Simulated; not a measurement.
# KB5F: a trial structure relaxed, part 3 of 3

Aim: relax a trial structure of KB5F and see where it ends.

DFT PBE, scalar-relativistic, plane waves, PAW. Earlier steps stand in the parts before.

### 6 Final relaxation

The end of the coarse run is made exact in the group found at a tolerance of 0.06 Å and reduced to its primitive cell.

input.yaml reads:

```yaml
crystal:
  lattice:
    - [3.1034090487, 0.0, 0.0]
    - [0.0, 3.1034090487, 0.0]
    - [0.0, 0.0, 8.4774162129]
  atoms:
    - { symbol: K, position: [0.0, 0.0, 0.0] }
    - { symbol: B, position: [0.5, 0.5, 0.0] }
    - { symbol: B, position: [0.0, 0.5, 0.280107862] }
    - { symbol: B, position: [0.0, 0.5, 0.719892138] }
    - { symbol: B, position: [0.5, 0.0, 0.719892138] }
    - { symbol: B, position: [0.5, 0.0, 0.280107862] }
    - { symbol: F, position: [0.5, 0.5, 0.5] }
basis:
  ecutwfc: 420
kpoints:
  mp_grid: { grid: [12, 12, 6] }
hamiltonian:
  xc: pbe
scf:
  occupations: { method: gaussian, width: 0.1 }
output:
  forces: true
  stress: true
  eigenvalues: true
  write_density: true
  write_potential: true
  elf: true
  volumetric_format: npy
relax:
  adjacent_minimum: "off"
  f_tol: 0.01
  max_steps: 80
  cell: { stress_tol: 0.05 }
```

Command:

```console
$ dft run input.yaml --threads 1 --pin off --max-ram 2048MiB --backend cpu --events-out ev --progress --plain --runs-dir out
```

The program printed:

```text
Warning: RAYON_NUM_THREADS=1 ignored (pool sized by the plan → 1); use --threads N
[... 10 set-up lines as earlier in the session ...]
Crystal: 7 atoms, lattice volume = 81.647 Å³
Basis set: ecut = 420 eV, 1613 PW (Γ), exchange–correlation on 48×48×120 points (8 copies of the dense FFT grid, shifted against one another)
Bands: 23, of which v1, the nominal top of the filled ones, is band 16 counted from 1 (15 counted from 0)
[... 2 set-up lines as earlier in the session ...]
k-points: 112 of 864
[... 10 set-up lines as earlier in the session ...]
SCF iter   1: F=—  HF=-3107.259282 eV  |F-HF|=—  |Δ(HF+E_count)|=         —  Δρ=1.42e-2  dr2=2.37e-1  ethr=1.77e-3  ⟨swp⟩=6.7  Hψ=13157  notcnv=0  defer=2
preconditioner: auto → Kerker (q_TF=auto, 2.322 Å⁻¹)  [metal: Δε(μ)=0.004 eV  Ē_g=8.691 eV  σ=0.100 eV  W_gap=0.02  n_scr=18 (ndim 8)  ℏωp=21.4 eV  f_vac=0.009  D(μ)=3.44/eV (n_scr^D=26)]
SCF iter   2: F=—  HF=-3107.233907 eV  |F-HF|=—  |Δ(HF+E_count)|=   2.54e-2  Δρ=6.63e-3  dr2=8.17e-2  ethr=7.66e-4  ⟨swp⟩=1.5  Hψ=3544  notcnv=0  defer=5
SCF iter   3: F=—  HF=-3107.223967 eV  |F-HF|=—  |Δ(HF+E_count)|=   9.94e-3  Δρ=1.20e-3  dr2=2.73e-3  ethr=2.64e-4  ⟨swp⟩=1.9  Hψ=2802  notcnv=0  defer=5
SCF iter   4: F=—  HF=-3107.223604 eV  |F-HF|=—  |Δ(HF+E_count)|=   3.64e-4  Δρ=3.32e-4  dr2=2.78e-4  ethr=8.80e-6  ⟨swp⟩=2.2  Hψ=3107  notcnv=0  defer=5
SCF iter   5: F=—  HF=-3107.223573 eV  |F-HF|=—  |Δ(HF+E_count)|=   3.07e-5  Δρ=1.01e-4  dr2=2.20e-5  ethr=8.96e-7  ⟨swp⟩=2.4  Hψ=3257  notcnv=0  defer=5
SCF iter   6: F=—  HF=-3107.223572 eV  |F-HF|=—  |Δ(HF+E_count)|=   9.10e-7  Δρ=2.47e-5  dr2=1.71e-6  ethr=7.09e-8  ⟨swp⟩=2.4  Hψ=3723  notcnv=0  defer=70
SCF iter   7: F=—  HF=-3107.223572 eV  |F-HF|=—  |Δ(HF+E_count)|=   4.36e-7  Δρ=9.57e-6  dr2=1.96e-7  ethr=5.52e-9  ⟨swp⟩=2.6  Hψ=3780  notcnv=0  defer=76
SCF iter   8: F=-3107.223573 eV  HF=-3107.223573 eV  |F-HF|=1.09e-8  |Δ(HF+E_count)|=   2.09e-7  Δρ=3.43e-6  dr2=2.25e-8  ethr=3.23e-10  ⟨swp⟩=12.9  Hψ=17612  notcnv=0
SCF 1 converged in 8 iterations: F = -3107.223573 eV  dr2 = 2.25e-8
relax step   1: F+E_penalty+E_count = -3107.22357257 eV  Δ(F+E_penalty+E_count) = +0.000e0 eV  max|allowed force component| = 2.151e-2 eV/Å  Δτ_max = 0.0000 Å  P = +0.202 GPa  Ω = 81.647 Å³  (8 SCF iters, dr2 threshold 1.00e-7 eV, accepted)
Crystal: 7 atoms, lattice volume = 82.009 Å³
[... 2 set-up lines as earlier in the session ...]
iter 1 solved again at ethr=1.50e-4 eV; its pass at ethr=3.10e-3 eV (dr2=4.65e-2 eV) is discarded
SCF iter   1: F=—  HF=-3107.227550 eV  |F-HF|=—  |Δ(HF+E_count)|=         —  Δρ=3.21e-3  dr2=4.69e-2  ethr=1.50e-4  ⟨swp⟩=1.0  Hψ=12869  notcnv=0
preconditioner: auto → Kerker (q_TF=auto, 2.320 Å⁻¹)  [metal: Δε(μ)=0.006 eV  Ē_g=8.788 eV  σ=0.100 eV  W_gap=0.03  n_scr=18 (ndim 8)  ℏωp=21.3 eV  f_vac=0.007  D(μ)=3.39/eV (n_scr^D=26)]
SCF iter   2: F=—  HF=-3107.224886 eV  |F-HF|=—  |Δ(HF+E_count)|=   2.66e-3  Δρ=1.36e-3  dr2=1.34e-2  ethr=1.50e-4  ⟨swp⟩=1.0  Hψ=2576  notcnv=0
SCF iter   3: F=—  HF=-3107.223730 eV  |F-HF|=—  |Δ(HF+E_count)|=   1.16e-3  Δρ=3.57e-4  dr2=4.80e-4  ethr=4.32e-5  ⟨swp⟩=1.1  Hψ=2591  notcnv=0
SCF iter   4: F=—  HF=-3107.223658 eV  |F-HF|=—  |Δ(HF+E_count)|=   7.29e-5  Δρ=1.61e-4  dr2=6.09e-5  ethr=1.55e-6  ⟨swp⟩=1.0  Hψ=2582  notcnv=0
SCF iter   5: F=—  HF=-3107.223652 eV  |F-HF|=—  |Δ(HF+E_count)|=   5.77e-6  Δρ=5.48e-5  dr2=5.35e-6  ethr=1.96e-7  ⟨swp⟩=2.6  Hψ=3979  notcnv=0
SCF iter   6: F=—  HF=-3107.223654 eV  |F-HF|=—  |Δ(HF+E_count)|=   2.53e-6  Δρ=1.62e-5  dr2=3.40e-7  ethr=1.72e-8  ⟨swp⟩=2.2  Hψ=3548  notcnv=0
SCF iter   7: F=-3107.223655 eV  HF=-3107.223655 eV  |F-HF|=3.39e-8  |Δ(HF+E_count)|=   5.30e-7  Δρ=3.83e-6  dr2=1.67e-8  ethr=8.15e-10  ⟨swp⟩=9.2  Hψ=16398  notcnv=0
SCF 2 converged in 7 iterations: F = -3107.223655 eV  dr2 = 1.67e-8
relax step   2: F+E_penalty+E_count = -3107.22365494 eV  Δ(F+E_penalty+E_count) = -8.238e-5 eV  max|allowed force component| = 1.010e-2 eV/Å  Δτ_max = 0.0113 Å  P = -0.031 GPa  Ω = 82.009 Å³  energy of the carried Pulay correction = -5.762e-4 eV  (7 SCF iters, dr2 threshold 2.53e-7 eV, accepted)
Crystal: 7 atoms, lattice volume = 82.000 Å³
iter 1 solved again at ethr=5.62e-7 eV; its pass at ethr=3.10e-3 eV (dr2=1.74e-4 eV) is discarded
SCF iter   1: F=—  HF=-3107.223771 eV  |F-HF|=—  |Δ(HF+E_count)|=         —  Δρ=2.71e-4  dr2=1.76e-4  ethr=5.62e-7  ⟨swp⟩=1.0  Hψ=12521  notcnv=0
preconditioner: auto → Kerker (q_TF=auto, 2.320 Å⁻¹)  [metal: Δε(μ)=0.010 eV  Ē_g=8.787 eV  σ=0.100 eV  W_gap=0.06  n_scr=18 (ndim 8)  ℏωp=21.3 eV  f_vac=0.007  D(μ)=3.48/eV (n_scr^D=26)]
SCF iter   2: F=—  HF=-3107.223759 eV  |F-HF|=—  |Δ(HF+E_count)|=   1.23e-5  Δρ=1.48e-4  dr2=4.61e-5  ethr=5.62e-7  ⟨swp⟩=1.0  Hψ=2576  notcnv=0
SCF iter   3: F=—  HF=-3107.223756 eV  |F-HF|=—  |Δ(HF+E_count)|=   2.77e-6  Δρ=2.59e-5  dr2=1.76e-6  ethr=1.49e-7  ⟨swp⟩=1.1  Hψ=2591  notcnv=0
SCF iter   4: F=—  HF=-3107.223755 eV  |F-HF|=—  |Δ(HF+E_count)|=   8.82e-7  Δρ=9.40e-6  dr2=2.11e-7  ethr=5.67e-9  ⟨swp⟩=1.0  Hψ=2577  notcnv=0
SCF iter   5: F=—  HF=-3107.223755 eV  |F-HF|=—  |Δ(HF+E_count)|=   1.56e-8  Δρ=3.44e-6  dr2=3.75e-8  ethr=6.81e-10  ⟨swp⟩=2.7  Hψ=4068  notcnv=0
SCF iter   6: F=-3107.223755 eV  HF=-3107.223755 eV  |F-HF|=8.14e-10  |Δ(HF+E_count)|=   1.67e-9  Δρ=1.25e-6  dr2=2.21e-9  ethr=7.92e-11  ⟨swp⟩=7.0  Hψ=12645  notcnv=0
SCF 3 converged in 6 iterations: F = -3107.223755 eV  dr2 = 2.21e-9
relax step   3: F+E_penalty+E_count = -3107.22375523 eV  Δ(F+E_penalty+E_count) = -1.003e-4 eV  max|allowed force component| = 1.477e-3 eV/Å  Δτ_max = 0.0022 Å  P = -0.030 GPa  Ω = 82.000 Å³  energy of the carried Pulay correction = -5.621e-4 eV  (6 SCF iters, dr2 threshold 2.45e-8 eV, accepted)
Crystal: 7 atoms, lattice volume = 82.005 Å³
iter 1 solved again at ethr=1.57e-7 eV; its pass at ethr=3.10e-3 eV (dr2=4.88e-5 eV) is discarded
SCF iter   1: F=—  HF=-3107.223779 eV  |F-HF|=—  |Δ(HF+E_count)|=         —  Δρ=1.76e-4  dr2=5.10e-5  ethr=1.57e-7  ⟨swp⟩=2.2  Hψ=14325  notcnv=0
preconditioner: auto → Kerker (q_TF=auto, 2.320 Å⁻¹)  [metal: Δε(μ)=0.009 eV  Ē_g=8.786 eV  σ=0.100 eV  W_gap=0.05  n_scr=18 (ndim 8)  ℏωp=21.3 eV  f_vac=0.007  D(μ)=3.49/eV (n_scr^D=26)]
SCF iter   2: F=—  HF=-3107.223777 eV  |F-HF|=—  |Δ(HF+E_count)|=   1.77e-6  Δρ=8.53e-5  dr2=1.83e-5  ethr=1.57e-7  ⟨swp⟩=1.0  Hψ=2576  notcnv=0
SCF iter   3: F=—  HF=-3107.223773 eV  |F-HF|=—  |Δ(HF+E_count)|=   3.53e-6  Δρ=2.71e-5  dr2=2.43e-6  ethr=5.91e-8  ⟨swp⟩=1.0  Hψ=2576  notcnv=0
SCF iter   4: F=—  HF=-3107.223773 eV  |F-HF|=—  |Δ(HF+E_count)|=   2.48e-7  Δρ=1.12e-5  dr2=2.64e-7  ethr=7.84e-9  ⟨swp⟩=1.0  Hψ=2576  notcnv=0
SCF iter   5: F=—  HF=-3107.223773 eV  |F-HF|=—  |Δ(HF+E_count)|=   2.09e-8  Δρ=3.07e-6  dr2=1.77e-8  ethr=8.51e-10  ⟨swp⟩=2.0  Hψ=3779  notcnv=0
SCF iter   6: F=-3107.223773 eV  HF=-3107.223773 eV  |F-HF|=1.56e-9  |Δ(HF+E_count)|=   9.06e-9  Δρ=1.06e-6  dr2=1.70e-9  ethr=3.85e-11  ⟨swp⟩=7.0  Hψ=12667  notcnv=0
SCF 4 converged in 6 iterations: F = -3107.223773 eV  dr2 = 1.70e-9
relax step   4: F+E_penalty+E_count = -3107.22377324 eV  Δ(F+E_penalty+E_count) = -1.801e-5 eV  max|allowed force component| = 1.400e-3 eV/Å  Δτ_max = 0.0004 Å  P = -0.033 GPa  Ω = 82.005 Å³  energy of the carried Pulay correction = -5.703e-4 eV  (6 SCF iters, dr2 threshold 1.19e-8 eV, accepted)
Crystal: 7 atoms, lattice volume = 81.970 Å³
iter 1 solved again at ethr=6.76e-7 eV; its pass at ethr=3.10e-3 eV (dr2=2.10e-4 eV) is discarded
SCF iter   1: F=—  HF=-3107.223861 eV  |F-HF|=—  |Δ(HF+E_count)|=         —  Δρ=2.73e-4  dr2=2.14e-4  ethr=6.76e-7  ⟨swp⟩=2.4  Hψ=13487  notcnv=0
preconditioner: auto → Kerker (q_TF=auto, 2.320 Å⁻¹)  [metal: Δε(μ)=0.009 eV  Ē_g=8.786 eV  σ=0.100 eV  W_gap=0.05  n_scr=18 (ndim 8)  ℏωp=21.3 eV  f_vac=0.007  D(μ)=3.51/eV (n_scr^D=26)]
SCF iter   2: F=—  HF=-3107.223848 eV  |F-HF|=—  |Δ(HF+E_count)|=   1.35e-5  Δρ=1.41e-4  dr2=6.53e-5  ethr=6.76e-7  ⟨swp⟩=1.0  Hψ=2576  notcnv=0
SCF iter   3: F=—  HF=-3107.223844 eV  |F-HF|=—  |Δ(HF+E_count)|=   3.46e-6  Δρ=2.53e-5  dr2=2.14e-6  ethr=2.11e-7  ⟨swp⟩=1.2  Hψ=2595  notcnv=0
SCF iter   4: F=—  HF=-3107.223844 eV  |F-HF|=—  |Δ(HF+E_count)|=   2.70e-7  Δρ=1.00e-5  dr2=2.96e-7  ethr=6.89e-9  ⟨swp⟩=1.2  Hψ=2593  notcnv=0
SCF iter   5: F=—  HF=-3107.223844 eV  |F-HF|=—  |Δ(HF+E_count)|=   4.18e-8  Δρ=4.35e-6  dr2=3.53e-8  ethr=9.53e-10  ⟨swp⟩=2.5  Hψ=3990  notcnv=0
SCF iter   6: F=-3107.223844 eV  HF=-3107.223844 eV  |F-HF|=6.79e-10  |Δ(HF+E_count)|=   9.94e-9  Δρ=9.87e-7  dr2=1.49e-9  ethr=2.02e-11  ⟨swp⟩=7.0  Hψ=12835  notcnv=0
SCF 5 converged in 6 iterations: F = -3107.223844 eV  dr2 = 1.49e-9
relax step   5: F+E_penalty+E_count = -3107.22384412 eV  Δ(F+E_penalty+E_count) = -7.088e-5 eV  max|allowed force component| = 8.724e-5 eV/Å  Δτ_max = 0.0008 Å  P = -0.000 GPa  Ω = 81.970 Å³  energy of the carried Pulay correction = -5.151e-4 eV  (6 SCF iters, dr2 threshold 6.27e-9 eV, accepted)
Initial wavefunctions: pseudopotential atomic-orbital guess (no wavefunctions were taken with the density)
iter 1 solved again at ethr=2.75e-6 eV; its pass at ethr=3.10e-3 eV (dr2=8.53e-4 eV) is discarded
SCF iter   1: F=—  HF=-3107.224334 eV  |F-HF|=—  |Δ(HF+E_count)|=         —  Δρ=3.58e-5  dr2=1.11e-7  ethr=2.75e-6  ⟨swp⟩=2.1  Hψ=18357  notcnv=0
eigensolver tolerance schedule: the retry pair's looser diagonalisation over-reported the residual by 7674.18 of it (diagonalisation noise at an unbounded share of the residual, at the tolerance the schedule requests for it); recorded, not acted on — ethr = c·dr2/N_el stays at c = 1.0e-1
preconditioner: auto → Kerker (q_TF=auto, 2.320 Å⁻¹)  [metal: Δε(μ)=0.009 eV  Ē_g=8.789 eV  σ=0.100 eV  W_gap=0.05  n_scr=18 (ndim 8)  ℏωp=21.3 eV  f_vac=0.007  D(μ)=3.50/eV (n_scr^D=26)]
SCF iter   2: F=—  HF=-3107.224341 eV  |F-HF|=—  |Δ(HF+E_count)|=   7.18e-6  Δρ=1.73e-5  dr2=2.04e-8  ethr=3.58e-10  ⟨swp⟩=3.0  Hψ=5208  notcnv=0
SCF iter   3: F=—  HF=-3107.224342 eV  |F-HF|=—  |Δ(HF+E_count)|=   1.02e-6  Δρ=2.40e-6  dr2=6.12e-10  ethr=6.58e-11  ⟨swp⟩=2.0  Hψ=4124  notcnv=0
SCF iter   4: F=—  HF=-3107.224342 eV  |F-HF|=—  |Δ(HF+E_count)|=   1.56e-8  Δρ=4.09e-7  dr2=9.77e-11  ethr=1.97e-12  ⟨swp⟩=2.0  Hψ=4177  notcnv=0
iter 5 did not close the SCF: its close was put off for the readings that it lacked (scf_convergence_deferred on its scf_iter line)
SCF iter   5: F=-3107.224342 eV  HF=-3107.224342 eV  |F-HF|=9.55e-12  |Δ(HF+E_count)|=  1.08e-10  Δρ=7.92e-8  dr2=7.29e-12  ethr=1.00e-12  ⟨swp⟩=2.0  Hψ=2976  notcnv=0
SCF iter   6: F=-3107.224342 eV  HF=-3107.224342 eV  |F-HF|=4.55e-13  |Δ(HF+E_count)|=  1.27e-11  Δρ=1.83e-8  dr2=5.03e-13  ethr=1.00e-12  ⟨swp⟩=4.1  Hψ=10476  notcnv=0
SCF 6 converged in 6 iterations: F = -3107.224342 eV  dr2 = 5.03e-13
relax step   6: F+E_penalty+E_count = -3107.22434201 eV  Δ(F+E_penalty+E_count) = -4.979e-4 eV  max|allowed force component| = 1.718e-4 eV/Å  Δτ_max = 0.0000 Å  P = +0.010 GPa  Ω = 81.970 Å³  stress off target by 1.07e-2 GPa  SCF on the basis re-selected at this cell (its energy is not comparable with the rows above)  (6 SCF iters)
basis re-selected at this cell: Δ(F+E_penalty+E_count) = -4.979e-4 eV, ΔP = +0.011 GPa vs the last step (what re-selecting the basis moved, of the pressure what is left beyond the Pulay correction that the steps carried, after the strain that the cell walked since its last selection, with what the two solves' SCF thresholds leave and, on support functions, any second-order correction that the steps lacked; it is no measure of the basis error at this ecutwfc). This SCF's stress stands 1.07e-2 GPa from its target on what of the cell is left free (relax.cell.stress_tol is 5.00e-2 GPa) and its largest allowed force component is 1.72e-4 eV/Å (relax.f_tol is 1.00e-2 eV/Å): within both
SCF converged after 6 iterations
Free energy (F): -3107.224342 eV
Harris-Foulkes:  -3107.224342 eV  (|F-HF|=4.55e-13)
Internal energy: -3107.206842 eV  (E = F + TS)
E sigma→0 (E₀):  -3107.215592 eV
Entropy (-TS):   -0.017500 eV (-2.500 meV/atom)
Fermi energy:    6.262889 eV
--- Per-component energies (eV) ---
  E_band       = -81.825346
  E_kinetic    = 654.782479
  E_local      = -1249.018513  (includes V_loc(G=0)·N_el)
  E_nonlocal   = 159.453382
  E_hartree    = 449.744624
  E_xc         = -361.102076
  E_vxc        = -439.190670  (∫ρ·V_xc dr)
  E_paw        = -1373.840124  (= ΣΔE_a)
  E_vpaw       = -107.343263  (= ΣTr[D̂ρ^β])
  E_aug_tail   = 0.001990  (compensation charges beyond the density's cutoff)
  E_ewald      = -1387.228604
  E_smearing   = -0.017500  (= −TS)
  E_closure    = -0.000000  (closes the sum)
  Σ components = -3107.224342   (vs F -3107.224342, Δ=0.00e0)
--- Forces (eV/Å), atoms counted from 1 ---
  atom   1  K      0.00000000     0.00000000     0.00000000
  atom   2  B      0.00000000     0.00000000     0.00000000
  atom   3  B      0.00000000     0.00000000     0.00017177
  atom   4  B      0.00000000     0.00000000    -0.00017177
  atom   5  B      0.00000000     0.00000000    -0.00017177
  atom   6  B      0.00000000     0.00000000     0.00017177
  atom   7  F      0.00000000     0.00000000     0.00000000
  max |Σ_I F_I| component: 5.55e-17 eV/Å
--- Stress (GPa, compression-positive) ---
        0.010252       0.000000       0.000000
        0.000000       0.010252       0.000000
        0.000000       0.000000       0.010684
  P = ⅓ Tr σ = 0.0104 GPa (0.104 kbar)
--- Band table (eV; the first three rows and the last of 112) ---
  k-point 0: bands = ["-23.9343", "-16.5557", "-7.7684", "-7.2613", "-7.2613", "-3.6393", "-3.3956", "0.3838", "1.6621", "2.4152", "2.4152", "5.3989", "5.7771", "6.1917", "6.1917", "6.5792", "6.5792", "7.9784", "9.6360", "10.2768", "10.2768", "10.3223", "10.3730"]
  k-point 1: bands = ["-23.9343", "-16.5557", "-7.7658", "-7.2613", "-7.2613", "-3.8142", "-3.1835", "0.2298", "1.8438", "2.4147", "2.4147", "4.9124", "6.2093", "6.2093", "6.2930", "6.5613", "6.5613", "7.9823", "9.5734", "10.1467", "10.2745", "10.2745", "10.4943"]
  k-point 2: bands = ["-23.9343", "-16.5557", "-7.7606", "-7.2613", "-7.2613", "-3.9875", "-2.9283", "-0.0270", "2.1787", "2.4137", "2.4137", "4.3965", "6.2515", "6.2515", "6.5185", "6.5185", "6.8765", "7.9902", "9.4764", "9.7718", "10.2700", "10.2700", "10.7483"]
  k-point 111: bands = ["-23.4291", "-16.3112", "-8.8072", "-8.8072", "-6.8873", "-0.2696", "0.7092", "0.7092", "1.0009", "2.3091", "2.3568", "2.5551", "2.9080", "2.9080", "3.4327", "3.4327", "5.0004", "8.1957", "8.1957", "8.3070", "8.5933", "8.5933", "10.9254"]
--- Relaxed structure (5 steps of the walk, 5 accepted, 1 SCFs on fresh bases) ---
  F+E_penalty+E_count = -3107.22434201 eV   max|allowed force component| = 1.718e-4 eV/Å   (the final SCF, on the basis selected at the relaxed cell)
  cell:  # Å, volume = 81.9704 Å³
    - [3.1013133997951243, -8.610843081034503e-36, 0.0]
    - [-8.610843081034503e-36, 3.1013133997951243, 0.0]
    - [0.0, 0.0, 8.52247606533291]
  atoms:
    - { symbol: K, position: [9.055973675880603e-36, 1.285671214979225e-36, -7.308171298943556e-21] }
    - { symbol: B, position: [0.5, 0.5, -7.308171298943556e-21] }
    - { symbol: B, position: [1.5410739142511926e-36, 0.5, 0.2812206853445235] }
    - { symbol: B, position: [1.5410739142511926e-36, 0.5, 0.7187793146554767] }
    - { symbol: B, position: [0.5, 5.28120835782712e-37, 0.7187793146554767] }
    - { symbol: B, position: [0.5, 4.328859309694379e-38, 0.2812206853445235] }
    - { symbol: F, position: [0.5, 0.5, 0.5] }
```

Run time: 64 s. Hardware: 1 thread of Arm Neoverse V2, shared host; peak memory 0.46 GiB.

Relaxation path:

```csv
step,energy from step 1 (eV/cell),largest force component (eV/Å),pressure (GPa),volume (Å³)
1,0.0000,0.0215,0.20,81.65
2,-0.0001,0.0101,-0.03,82.01
3,-0.0002,0.0015,-0.03,82.00
4,-0.0002,0.0014,-0.03,82.01
5,-0.0003,0.0001,0.00,81.97
6,-0.0008,0.0002,0.01,81.97
```

Step 1 is the start. Step 6 repeats the geometry before it on a plane-wave basis chosen anew for that cell, so its energy need not be comparable with the rows above.

|  | before | after | change |
| --- | --- | --- | --- |
| a (Å) | 3.103 | 3.101 | -0.1 % |
| b (Å) | 3.103 | 3.101 | -0.1 % |
| c (Å) | 8.477 | 8.522 | +0.5 % |
| volume (Å³/atom) | 11.66 | 11.71 | +0.4 % |
| shortest distance (Å) | 2.194 | 2.193 | -0.1 % |
| space group (0.01 Å) | P4/mmm | P4/mmm | same |

Forces and stress were held to the start's 16 operations: a distortion of lower symmetry was not tested.

Density in a lattice plane of the grid's cell (edges 3.10 and 8.52 Å, at 0.500 of the third edge), which holds B and F.

Ten even steps from '0' (0.05 e/Å³) to '9' (13.26 e/Å³):
```
00000000
00000000
00000000
00000000
00000000
00000000
00000000
00000000
00013100
00049400
00013100
00000000
00000000
00000000
00000000
00000000
00000000
00000000
00000000
00000000
```
Columns run along the first of these edges and rows up along the second, over one cell in 8 and 20 even steps from the bottom left corner. Atoms in the plane (fractional): B at (0.50, 1.00), B at (0.00, 0.28), B at (0.00, 0.72), F at (0.50, 0.50).

ELF in the same plane.

Ten even steps from '0' (0.01) to '9' (0.79):
```
02995992
12699962
55333335
78621268
05831385
04831384
36510156
32145412
01699961
02996992
01699961
32145412
36510156
04831384
05831385
78621268
55333335
12699962
02995992
02940492
```
Columns run along the first of these edges and rows up along the second, over one cell in 8 and 20 even steps from the bottom left corner. Atoms in the plane (fractional): B at (0.50, 1.00), B at (0.00, 0.28), B at (0.00, 0.72), F at (0.50, 0.50).

Both are smooth fields of the valence electrons: close to the nuclei they are not physical.

Maxima of ELF outside the ion cores: 0.87 on the B–B line, 0.8 Å from B; 0.83 in the shell around B, 0.8 Å from B; 0.82 in the shell around F, 0.6 Å from F.

### 7 Changing settings: mp_grid.shift [0.5, 0.5, 0.5], mixing.algorithm broyden, mixing.beta 0.05, mixing.ndim 16

input.yaml reads:

```yaml
crystal:
  lattice:
    - [3.1013133998, 0.0, 0.0]
    - [0.0, 3.1013133998, 0.0]
    - [0.0, 0.0, 8.5224760653]
  atoms:
    - { symbol: K, position: [0.0, 0.0, 0.0] }
    - { symbol: B, position: [0.5, 0.5, 0.0] }
    - { symbol: B, position: [0.0, 0.5, 0.2812206853] }
    - { symbol: B, position: [0.0, 0.5, 0.7187793147] }
    - { symbol: B, position: [0.5, 0.0, 0.7187793147] }
    - { symbol: B, position: [0.5, 0.0, 0.2812206853] }
    - { symbol: F, position: [0.5, 0.5, 0.5] }
basis:
  ecutwfc: 420
kpoints:
  mp_grid: { grid: [12, 12, 6], shift: [0.5, 0.5, 0.5] }
hamiltonian:
  xc: pbe
scf:
  occupations: { method: gaussian, width: 0.1 }
  mixing: { algorithm: broyden, beta: 0.05, ndim: 16 }
output:
  forces: true
  eigenvalues: true
  stress: true
```

Command:

```console
$ dft run input.yaml --threads 1 --pin off --max-ram 2048MiB --backend cpu --events-out ev --progress --plain --runs-dir out
```

The program printed, shortened:

```text
Warning: RAYON_NUM_THREADS=1 ignored (pool sized by the plan → 1); use --threads N
[...]
[... 5 set-up lines as earlier in the session ...]
[...]
Crystal: 7 atoms, lattice volume = 81.970 Å³
[...]
  atom   4  B     -0.00000000     0.00000000    -0.00105050
  atom   5  B     -0.00000000     0.00000000    -0.00105050
  atom   6  B      0.00000000     0.00000000     0.00105050
  atom   7  F      0.00000000    -0.00000000     0.00000000
[...]
--- Stress (GPa, compression-positive) ---
        0.106979       0.000000      -0.000000
        0.000000       0.106979       0.000000
       -0.000000       0.000000       0.083236
  P = ⅓ Tr σ = 0.0991 GPa (0.991 kbar)
--- Band table (eV; the first three rows and the last of 63) ---
[... band rows left out ...]
[...]
```

Wall time 9 s (1 thread of Arm Neoverse V2, shared host); peak memory 0.38 GiB.

```tsv
run	ending	energy change	pressure (GPa)	gap (eV)	force (eV/Å)	cycles	time
step 6	converged	0	0.0	0.00	0.00	-	64 s
variant	converged	-1.2 meV/atom	0.1	0.00	0.00	16	9 s
```

Changing the k-point mesh and mixing moves the energy by -1.2 meV/atom. Sampling errors of the energy have no fixed sign. Of the settings changed, the mesh is the one that moves energies this far.

### 8 Results

This closing draws on all 3 parts. Changes of volume or cell count from the first structure of part 1.

| quantity | value |
| --- | --- |
| symmetry at the end (tolerance 0.05 Å) | space group P4/mmm (No. 123) |
| conventional cell | a = 3.101 Å, b = 3.101 Å, c = 8.522 Å, α = 90.00°, β = 90.00°, γ = 90.00° |
| volume | 11.71 Å³/atom |
| energy over the elements (uncorrected; H, N, O, F and Cl as molecules) | +2.25 eV/atom |
| gap on the mesh | none (metal) |

What this shows: The space group P4/mmm (No. 123) is kept, and the volume per atom grows by 4.7 % from the first guess. With a positive formation energy it can't be a ground state. No finished test with a distortion of lower symmetry is shown, so the end may be a saddle point. A spin-polarised run here lost its starting moments, which speaks against magnetism, though one start doesn't rule it out. Other magnetic orders were not searched.
